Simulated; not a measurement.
# C₃H₆BF₃O: a spread of methods and bases, part 2 of 2

Gaussian basis; the settings change from run to run.

### Step 9. SVWN5/6-31G

Options: high accuracy, the search for lower states set to light.

The input, in.yaml:

```yaml
crystal:
  periodic: [false, false, false]
  atoms:
    - {symbol: C, position_ang: [-0.467698, -1.111356, -0.559754]}
    - {symbol: C, position_ang: [0.381428, -0.197732, 0.244671]}
    - {symbol: C, position_ang: [1.551568, -0.752077, 0.968506]}
    - {symbol: O, position_ang: [0.163193, 1.010911, 0.334291]}
    - {symbol: B, position_ang: [-1.091335, 1.817253, -0.404494]}
    - {symbol: F, position_ang: [-0.860428, 3.095832, -0.049606]}
    - {symbol: F, position_ang: [-0.922665, 1.542465, -1.731122]}
    - {symbol: F, position_ang: [-2.209611, 1.255243, 0.140864]}
    - {symbol: H, position_ang: [-1.519974, -0.929029, -0.335483]}
    - {symbol: H, position_ang: [-0.334345, -0.855232, -1.615177]}
    - {symbol: H, position_ang: [-0.203737, -2.153859, -0.395251]}
    - {symbol: H, position_ang: [1.197906, -1.484473, 1.701113]}
    - {symbol: H, position_ang: [2.116883, 0.033421, 1.464205]}
    - {symbol: H, position_ang: [2.185914, -1.300466, 0.266038]}
basis:
  gaussian: {orbitals: 6-31G}
hamiltonian: {xc: {name: SVWN5}}
accuracy: high
scf: {lower_state_search: light}
output: {forces: true}
```

Command:

```
dft run in.yaml --threads 4 --pin off --events-out ev --progress --plain --max-ram 11315MiB
```

Log, shortened:

```text
Functional definition: SVWN5
  name "SVWN5"
  cite "Dirac, Proc. Camb. Phil. Soc. 26, 376 (1930) doi:10.1017/S0305004100016108"
  cite "Slater, Phys. Rev. 81, 385 (1951) doi:10.1103/PhysRev.81.385"
  cite "Vosko, Wilk & Nusair, Can. J. Phys. 58, 1200 (1980) doi:10.1139/p80-159"
[...]
2160 factors; integrals over basis functions are off by at most 5.1e-9 eV
[...]
mean field -13981.12910461 eV, -513.7970178447 hartree, gradient 6.9e-8 eV, S^2 0.000000; 0 other end points of the search recorded, 0 dependent functions left out
[...]
reference -13981.12910722 eV, -513.7970179406 hartree; 32, 32 occupied and 52, 52 virtual orbitals, 2160 factors
Total energy: -13981.12910722 eV, -513.7970179406 hartree
Atom 0 at    -0.467698    -1.111356    -0.559754 Å, force     0.487699     0.352363     0.388932 eV/Å
[...]
Atom 4 at    -1.091335     1.817253    -0.404494 Å, force     0.544732    -0.143385     0.333617 eV/Å
Atom 5 at    -0.860428     3.095832    -0.049606 Å, force     0.244948     1.118842     0.341833 eV/Å
Atom 6 at    -0.922665     1.542465    -1.731122 Å, force     0.239670    -0.424519    -1.135607 eV/Å
Atom 7 at    -2.209611     1.255243     0.140864 Å, force    -0.922144    -0.686837     0.499199 eV/Å
Atom 8 at    -1.519974    -0.929029    -0.335483 Å, force    -0.520843     0.163480     0.081515 eV/Å
Atom 9 at    -0.334345    -0.855232    -1.615177 Å, force    -0.047303     0.157899    -0.496639 eV/Å
Atom 10 at    -0.203737    -2.153859    -0.395251 Å, force     0.079469    -0.405078     0.047411 eV/Å
Atom 11 at     1.197906    -1.484473     1.701113 Å, force    -0.088097    -0.311621     0.331923 eV/Å
Atom 12 at     2.116883     0.033421     1.464205 Å, force     0.221856     0.324715     0.198944 eV/Å
Atom 13 at     2.185914    -1.300466     0.266038 Å, force     0.303209    -0.233532    -0.250372 eV/Å
Dipole moment:     0.760639    -1.346228     0.255785 e Å
```

Run time: 1.9 s. Hardware: 4 threads of Intel Xeon 6975P-C, shared host.

Largest force 2.585 eV/Å, dipole 7.53 D.

### Step 10. wPBEh/cc-pVTZ

Options: atoms shaken by 0.15 Å, high accuracy.

The input, in.yaml:

```yaml
crystal:
  periodic: [false, false, false]
  atoms:
    - {symbol: C, position_ang: [-0.526679, -1.037462, -0.750502]}
    - {symbol: C, position_ang: [0.343953, -0.109078, 0.222526]}
    - {symbol: C, position_ang: [1.499262, -0.711632, 0.807377]}
    - {symbol: O, position_ang: [0.137097, 1.005407, 0.440995]}
    - {symbol: B, position_ang: [-1.044257, 1.640024, -0.469200]}
    - {symbol: F, position_ang: [-0.939161, 2.787864, 0.054373]}
    - {symbol: F, position_ang: [-1.074310, 1.538550, -1.611928]}
    - {symbol: F, position_ang: [-2.190345, 1.274610, 0.019722]}
    - {symbol: H, position_ang: [-1.611373, -0.725005, -0.305584]}
    - {symbol: H, position_ang: [-0.487871, -1.107979, -1.421573]}
    - {symbol: H, position_ang: [-0.276039, -2.210961, -0.463350]}
    - {symbol: H, position_ang: [1.129907, -1.380106, 1.581787]}
    - {symbol: H, position_ang: [2.096250, 0.217542, 1.596683]}
    - {symbol: H, position_ang: [2.487251, -1.328386, 0.146192]}
basis:
  gaussian: {orbitals: cc-pVTZ}
hamiltonian: {xc: {name: wPBEh}}
accuracy: high
```

Launched as before.

Log, shortened:

```text
Functional definition: wPBEh
  name "wPBEh"
  cite "Heyd, Scuseria & Ernzerhof, J. Chem. Phys. 118, 8207 (2003) doi:10.1063/1.1564060"
  cite "Krukau, Vydrov, Izmaylov & Scuseria, J. Chem. Phys. 125, 224106 (2006) doi:10.1063/1.2404663"
  cite "Heyd & Scuseria, J. Chem. Phys. 120, 7274 (2004) doi:10.1063/1.1668634"
  cite "Ernzerhof & Perdew, J. Chem. Phys. 109, 3313 (1998) doi:10.1063/1.476928"
  cite "Perdew, Burke & Ernzerhof, Phys. Rev. Lett. 77, 3865 (1996) doi:10.1103/PhysRevLett.77.3865"
  parent pbe
[...]
5910 factors; integrals over basis functions are off by at most 2.3e-8 eV
121 factors; integrals over basis functions are off by at most 1.2e-9 eV
[...]
mean field -14067.05167386 eV, -516.9546140242 hartree, gradient 6.5e-8 eV, S^2 0.000000; 0 other end points of the search recorded, 0 dependent functions left out
reference -14067.05167846 eV, -516.9546141933 hartree; 32, 32 occupied and 292, 292 virtual orbitals, 5910 factors
Total energy: -14067.05167846 eV, -516.9546141933 hartree
```

Run time: 21 s. Hardware: 4 threads of Intel Xeon 6975P-C, shared host; peak memory 3.7 GiB.

### Step 11. The runs in one table

| level | charge | multiplicity | geometry | functions | energy (eV) | time |
| --- | --- | --- | --- | --- | --- | --- |
| PBE/cc-pVTZ-DK | 0 | 1 | relaxed | 324 | -14088.603 | 2.3 s |
| LC-wPBE/def2-TZVPD | 0 | 1 | scaled | 362 | -14085.241 | 6 s |
| B2GP-PLYP/6-31G | 0 | 1 | relaxed | 84 | -14064.220 | 4.3 s |
| B97/def2-TZVP | 1 | 2 | relaxed | 284 | -14078.001 | 65 s |
| wB97X-V/def2-TZVP | 0 | 1 | relaxed | 284 | -14089.883 | 8 s |
| B97/STO-3G | 0 | 3 | relaxed | 46 | -13886.701 | 4.1 s |
| r2SCAN/6-31G* | 1 | 2 | shaken | 132 | -14069.592 | 10 s |
| SVWN5/6-31G | 0 | 1 | relaxed | 84 | -13981.129 | 1.9 s |
| wPBEh/cc-pVTZ | 0 | 1 | shaken | 324 | -14067.052 | 21 s |

### Step 12. Summary of results

What follows sums up all 2 parts.

| quantity | value |
| --- | --- |
| runs | 9 |
| quickest | SVWN5/6-31G, 1.9 s |
| slowest | B97/def2-TZVP, 65 s |
| spread of total energies, same state and geometry | 108.8 eV |
| dipole, same state and geometry | 7.45 to 7.71 D |

What this shows: Run time spans a factor of 35, from SVWN5/6-31G to B97/def2-TZVP. The jobs differ in tasks and options as well as level. The totals spread over 109 eV; they can't be compared across methods or bases. At the PBE0-D4/def2-TZVP geometry and in the same state, runs without warnings or point charges leave forces up to 2.58 eV/Å (SVWN5/6-31G), against 3.8 eV/Å where the atoms were moved. At that geometry and state the dipole changes by 3 % between the lowest and highest value.
